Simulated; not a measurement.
**BN: stress in a strained cell**

Aim: deform BN (equal xx and yy strain of -3 %) and compute stress, forces and field gradients with LAPW, PAW and all-electron datasets made for the crystal.

Program: an electronic-structure code. Level of theory: DFT PBEsol, scalar-relativistic. These are calculated values, not measurements.

## Step 1: The structure to begin with

It takes space group F-43m (No. 216, cubic). The conventional cell has a = 3.615 Å, b = 3.615 Å, c = 3.615 Å, α = 90.00°, β = 90.00°, γ = 90.00°. B (site symmetry -43m) has 4 N at 1.57 Å as nearest neighbours. Around N (site symmetry -43m) lie 4 B at 1.57 Å.

Structure file:

```cif
data_structure
_symmetry_space_group_name_H-M 'P 1'
_symmetry_Int_Tables_number 1
_cell_length_a 2.5562
_cell_length_b 2.5562
_cell_length_c 2.5562
_cell_angle_alpha 60.000
_cell_angle_beta 60.000
_cell_angle_gamma 60.000
_cell_volume 11.81
loop_
_atom_site_label
_atom_site_type_symbol
_atom_site_fract_x
_atom_site_fract_y
_atom_site_fract_z
_atom_site_occupancy
B1 B 0.00000 0.00000 0.00000 1
N1 N 0.75000 0.75000 0.75000 1
```

Atoms are numbered in the order of the input: B1, N2.

## Step 2: After the deformation

Space group F-43m before, I-4m2 after.

## Step 3: Full-potential LAPW

Contents of input.yaml:

```yaml
crystal:
  lattice:
    - [0.0, 1.753275, 1.8075]
    - [1.753275, 0.0, 1.8075]
    - [1.753275, 1.753275, 0.0]
  atoms:
    - { symbol: B, position: [0.0, 0.0, 0.0] }
    - { symbol: "N", position: [0.75, 0.75, 0.75] }
kpoints:
  mp_grid: { grid: [13, 13, 13] }
  band_path:
    path:
      - [0.0, 0.0, 0.0]
      - [0.5, 0.0, 0.5]
      - [0.75, 0.25, 0.5]
      - [0.5, 0.5, 0.5]
      - [0.0, 0.0, 0.0]
      - [0.5, 0.5, 0.0]
      - [0.6323875, 0.6323875, 0.264775]
      - [0.3676125, 0.3676125, 0.735225]
      - [0.0, 0.0, 0.0]
    npoints: 5
scf:
  occupations: { method: fermi_dirac, width: 0.03 }
hamiltonian:
  xc: pbesol
  pseudopotentials: { kind: all_electron, lapw: { basis_error: 0.001 } }
output:
  forces: true
  stress: true
  eigenvalues: true
```

Run with:

```sh
> dft run input.yaml --threads 1 --pin off --max-ram 3072MiB --backend cpu --events-out ev --progress --plain --runs-dir out
```

The program printed (excerpt; [...] marks lines left out):

```text
LAPW: plane waves up to 11.082 Å⁻¹, error target 1.0e-3 eV per atom; small_component_spin mean_spin; B in spheres of 0.724 Å, 5 of its electrons in bands, Dirac shells []; N in spheres of 0.810 Å, 7 of its electrons in bands, Dirac shells []
[...]
Pseudopotentials: kind: all_electron
Pseudopotential: B, LAPW, valence charge 5, Koelling and Harmon's equation, gaussian nucleus
Pseudopotential: N, LAPW, valence charge 7, Koelling and Harmon's equation, gaussian nucleus
Functional definition: PBEsol
[...]
Crystal: 2 atoms, lattice volume = 11.112 Å³
Basis set: ecut = 467.9240793441983 eV, 267 PW (Γ), exchange–correlation at level 2
Bands: 10, of which v1, the nominal top of the filled ones, is band 6 counted from 1 (5 counted from 0)
Symmetry: 8 space group operations
Space group: I-4m2 (ITA 119), of the structure as read, at distance tolerance 2.2e-5 Å
k-points: 196 of 2197 (time reversal used)
[...]
SCF iter   1: F=—  HF=-2161.274120 eV  |F-HF|=—  |Δ(HF+E_count)|=         —  Δρ=1.63e-1  dr2=2.26e0  ethr=1.88e-2  ⟨swp⟩=2.0  Hψ=15077  notcnv=0
[...]
the basis was enlarged: its passes take 45.4 KiB over the memory plan, 1 of 1 planned eigensolver slots
[...]
SCF iter   7: F=-2160.204682 eV  HF=-2160.204682 eV  |F-HF|=3.15e-9  |Δ(HF+E_count)|=   8.80e-7  Δρ=1.17e-5  dr2=1.20e-8  ethr=3.93e-8  ⟨swp⟩=2.1  Hψ=5097  notcnv=0
[...]
NSCF: frozen V_eff on 41 k-points
SCF converged after 7 iterations
Free energy (F): -2160.204682 eV
[...]
E sigma→0 (E₀):  -2160.204682 eV
Fermi energy:    14.613962 eV
[...]
--- Forces (eV/Å), atoms counted from 1 ---
  atom   1  B      0.00000000     0.00000000     0.00000000
  atom   2  N     -0.00000000    -0.00000000     0.00000000
[...]
--- Stress (GPa, compression-positive) ---
       29.417714      -0.000000      -0.000000
       -0.000000      29.417714       0.000000
       -0.000000       0.000000       8.988759
  P = ⅓ Tr σ = 22.6081 GPa (226.081 kbar)
--- Band table (eV; the first three rows and the last of 196) ---
  k-point 0: bands = ["-361.0321", "-158.7602", "-8.5157", "12.2227", "12.5525", "12.5525", "21.4318", "21.4318", "21.6486", "23.7074"]
[...]
```

Run time: 12 s. Hardware: 1 thread of Intel Xeon 6975P-C (Granite Rapids), shared host; peak memory 0.37 GiB.

This run gives: pressure 22.61 GPa; gap 4.06 eV, indirect from Γ to X.

## Step 4: PAW with frozen cores

Contents of input.yaml:

```yaml
crystal:
  lattice:
    - [0.0, 1.753275, 1.8075]
    - [1.753275, 0.0, 1.8075]
    - [1.753275, 1.753275, 0.0]
  atoms:
    - { symbol: B, position: [0.0, 0.0, 0.0] }
    - { symbol: "N", position: [0.75, 0.75, 0.75] }
kpoints:
  mp_grid: { grid: [13, 13, 13] }
scf:
  occupations: { method: fermi_dirac, width: 0.03 }
hamiltonian:
  xc: pbesol
  pseudopotentials: { kind: paw }
output:
  forces: true
  stress: true
  eigenvalues: true
  efg: { contact_densities: true }
  write_density: true
  write_potential: true
  elf: true
  volumetric_format: npy
```

Run with:

```sh
> dft run input.yaml --threads 1 --pin off --max-ram 3072MiB --backend cpu --events-out ev --progress --plain --runs-dir out
```

The program printed (excerpt; [...] marks lines left out):

```text
[...]
Pseudopotentials: kind: paw
Pseudopotential: B, paw, valence charge 3, recommended cutoff 420 eV (normal)
Pseudopotential: N, paw, valence charge 5, recommended cutoff 420 eV (normal)
[... 1 set-up line as earlier in the session ...]
[...]
Crystal: 2 atoms, lattice volume = 11.112 Å³
Basis set: ecut = 420 eV, 199 PW (Γ), exchange–correlation on 36×36×36 points (8 copies of the dense FFT grid, shifted against one another)
Bands: 8, of which v1, the nominal top of the filled ones, is band 4 counted from 1 (3 counted from 0)
[... 2 set-up lines as earlier in the session ...]
k-points: 196 of 2197 (time reversal used)
[...]
SCF iter   1: F=—  HF=-533.784556 eV  |F-HF|=—  |Δ(HF+E_count)|=         —  Δρ=1.10e-2  dr2=9.76e-3  ethr=1.77e-3  ⟨swp⟩=4.4  Hψ=10022  notcnv=0
[...]
E sigma→0 (E₀):  -533.781292 eV
Fermi energy:    14.317866 eV
[...]
--- Forces (eV/Å), atoms counted from 1 ---
  atom   1  B      0.00000000     0.00000000     0.00000000
  atom   2  N     -0.00000000     0.00000000    -0.00000000
[...]
--- Stress (GPa, compression-positive) ---
       29.365083      -0.000000      -0.000000
       -0.000000      29.365083      -0.000000
       -0.000000      -0.000000       8.965470
  P = ⅓ Tr σ = 22.5652 GPa (225.652 kbar)
--- PAW observables at the nuclei: V_zz in 10²¹ V/m², potentials from the cell's mean, atoms counted from 1 ---
  atom   1  B  V_zz =    -0.073041   η = 0.0000   by run symmetry: allowed
            electrostatic potential = -328.933926 V   contact ρ = 481.288016 e/Å³
  atom   2  N  V_zz =    +0.531297   η = 0.0000   by run symmetry: allowed
            electrostatic potential = -518.733841 V   contact ρ = 1400.887238 e/Å³
--- Band table (eV; the first three rows and the last of 196) ---
  k-point 0: bands = ["-8.8197", "11.9242", "12.2562", "12.2562", "21.1381", "21.1381", "21.3537", "23.3755"]
[...]
```

Run time: 2.4 s. Hardware: 1 thread of Intel Xeon 6975P-C (Granite Rapids), shared host; peak memory 0.38 GiB.

This run gives: pressure 22.57 GPa; gap on the k mesh 4.14 eV (an odd mesh misses the zone boundary); Vzz B1 -0.07 (η = 0.00), N2 0.53 (η = 0.00) (10²¹ V/m²).

The fields are shown in the conventional cell of this run's space group, carried over from its grid by interpolation.

Density in a lattice plane of the grid's cell (edges 2.48 and 3.62 Å, at 0.000 of the third edge), which holds B and N.

Ten even steps from ' ' (0.10 e/Å³) to '@' (3.65 e/Å³):
```
  ....::::::::::::::::::::::....
....::----====++++++====----::..
....::--==++##%%%%%%##++==--::..
....::--==##%%@@@@@@%%##==--::..
  ....::==##%%@@@@@@%%##==::....
    ..::--**%%@@@@@@%%++--::..  
      ..::==**##%%##**==::..    
        ..::--++++++--::..      
          ..::::::::::..        
            ..........          
                                
                                
                                
                                
                                
......                      ....
......                      ....
........                  ......
  ..........          ..........
    ..........................  
```
Columns run along the first of these edges and rows up along the second, over one cell in 16 and 20 even steps from the bottom left corner. Atoms in the plane (fractional): B at (0.00, 0.00), N at (0.50, 0.75).

ELF in the same plane.

Ten even steps from ' ' (0.00) to '@' (0.92):
```
    --##@@@@%%%%%%%%%%@@@@**--..
..--**@@@@@@@@%%##%%@@@@@@%%**--
--++##@@@@@@%%**++**%%@@@@@@##++
--++##@@@@%%**--..--**%%@@@@##++
::==**%%%%##==..  ..==##%%%%**==
..--++**%%##++--..::++##%%**++--
  ..--++####**++++++**####++--..
    ::==**##############**==::  
    ..::==**####%%####**==::..  
      ..::--++******++--::..    
          ..::------::..        
            ..........          
                                
........                  ......
::::::....              ....::::
------::....          ....::----
------::::....      ....::::----
......::::::::......::::::::....
      ::--====------====--::    
    ..--**####******####**--..  
```
Columns run along the first of these edges and rows up along the second, over one cell in 16 and 20 even steps from the bottom left corner. Atoms in the plane (fractional): B at (0.00, 0.00), N at (0.50, 0.75).

Both are smooth fields of the valence electrons: close to the nuclei they are not physical.

The highest ELF values outside the cores: 0.92 on the B–N line, 0.7 Å from B.

## Step 5: All-electron PAW on datasets made for the crystal

input.yaml, as its differences from that of step 4:

```diff
@@ -14,3 +14,3 @@
   xc: pbesol
-  pseudopotentials: { kind: paw }
+  pseudopotentials: { kind: all_electron, datasets: crystal }
 output:
@@ -20,5 +20 @@
   efg: { contact_densities: true }
-  write_density: true
-  write_potential: true
-  elf: true
-  volumetric_format: npy
```

Run with:

```sh
> dft run input.yaml --threads 1 --pin off --max-ram 3072MiB --backend cpu --events-out ev --progress --plain --runs-dir out
```

The program printed (excerpt; [...] marks lines left out):

```text
[...]
[... 1 set-up line as earlier in the session ...]
Pseudopotential: B, paw, valence charge 5, recommended cutoff 560 eV (normal), Koelling and Harmon's equation, gaussian nucleus
Pseudopotential: N, paw, valence charge 5, recommended cutoff 560 eV (normal), Koelling and Harmon's equation, gaussian nucleus
[... 1 set-up line as earlier in the session ...]
[...]
Crystal: 2 atoms, lattice volume = 11.112 Å³
Basis set: ecut = 560 eV, 331 PW (Γ), exchange–correlation on 48×48×48 points (8 copies of the dense FFT grid, shifted against one another)
Bands: 8, of which v1, the nominal top of the filled ones, is band 4 counted from 1 (3 counted from 0)
[... 2 set-up lines as earlier in the session ...]
k-points: 196 of 2197 (time reversal used)
[...]
--- Forces (eV/Å), atoms counted from 1 ---
  atom   1  B      0.00000000     0.00000000    -0.00000000
  atom   2  N     -0.00000000     0.00000000    -0.00000000
[...]
--- Stress (GPa, compression-positive) ---
       29.419155      -0.000000      -0.000000
       -0.000000      29.419155      -0.000000
       -0.000000      -0.000000       8.988230
  P = ⅓ Tr σ = 22.6088 GPa (226.088 kbar)
  It holds what live shells' own plane waves past their cutoff add
--- PAW observables at the nuclei: V_zz in 10²¹ V/m², potentials from the cell's mean, atoms counted from 1 ---
  atom   1  B  V_zz =    -0.077864   η = 0.0000   by run symmetry: allowed
            electrostatic potential = -328.167249 V   contact ρ = 481.300945 e/Å³
  atom   2  N  V_zz =    +0.512801   η = 0.0000   by run symmetry: allowed
            electrostatic potential = -517.903859 V   contact ρ = 1401.134939 e/Å³
--- Band table (eV; the first three rows and the last of 196) ---
  k-point 0: bands = ["-8.5157", "12.2227", "12.5525", "12.5525", "21.4318", "21.4318"]
[...]
```

It took 7.2 s on 1 thread of Intel Xeon 6975P-C (Granite Rapids), shared host; peak memory 0.52 GiB.

Result: pressure 22.61 GPa; gap on the k mesh 4.14 eV (an odd mesh misses the zone boundary); Vzz B1 -0.08 (η = 0.00), N2 0.51 (η = 0.00) (10²¹ V/m²).

## Step 6: Stress and forces compared

Stress (GPa, compression positive):

```csv
method,xx,yy,zz,yz,xz,xy
LAPW,29.42,29.42,8.99,0.00,0.00,0.00
PAW,29.37,29.37,8.97,0.00,0.00,0.00
crystal datasets,29.42,29.42,8.99,0.00,0.00,0.00
```

| method | pressure (GPa) | gap on the k mesh (eV) | Vzz B1 (10²¹ V/m²) | Vzz N2 (10²¹ V/m²) | SCF cycles, all passes |
| --- | --- | --- | --- | --- | --- |
| LAPW | 22.61 | 4.14 | – | – | 7 |
| PAW | 22.57 | 4.14 | -0.07 | 0.53 | 6 |
| crystal datasets | 22.61 | 4.14 | -0.08 | 0.51 | 7 |

## Step 7: Results

| quantity | value |
| --- | --- |
| pressure | LAPW 22.61, PAW 22.57, crystal datasets 22.61 GPa |
| largest shear or deviatoric stress (LAPW) | 13.62 GPa |

What this shows: The largest part of the stress beyond the pressure is 13.62 GPa in size, in the zz component; the atoms are carried along and not relaxed. No run of the undeformed cell stands beside it, so the pressure holds what the given cell had before the change. PAW: stress within 0.05 GPa of LAPW. Crystal datasets: stress within 0.01 GPa of LAPW.
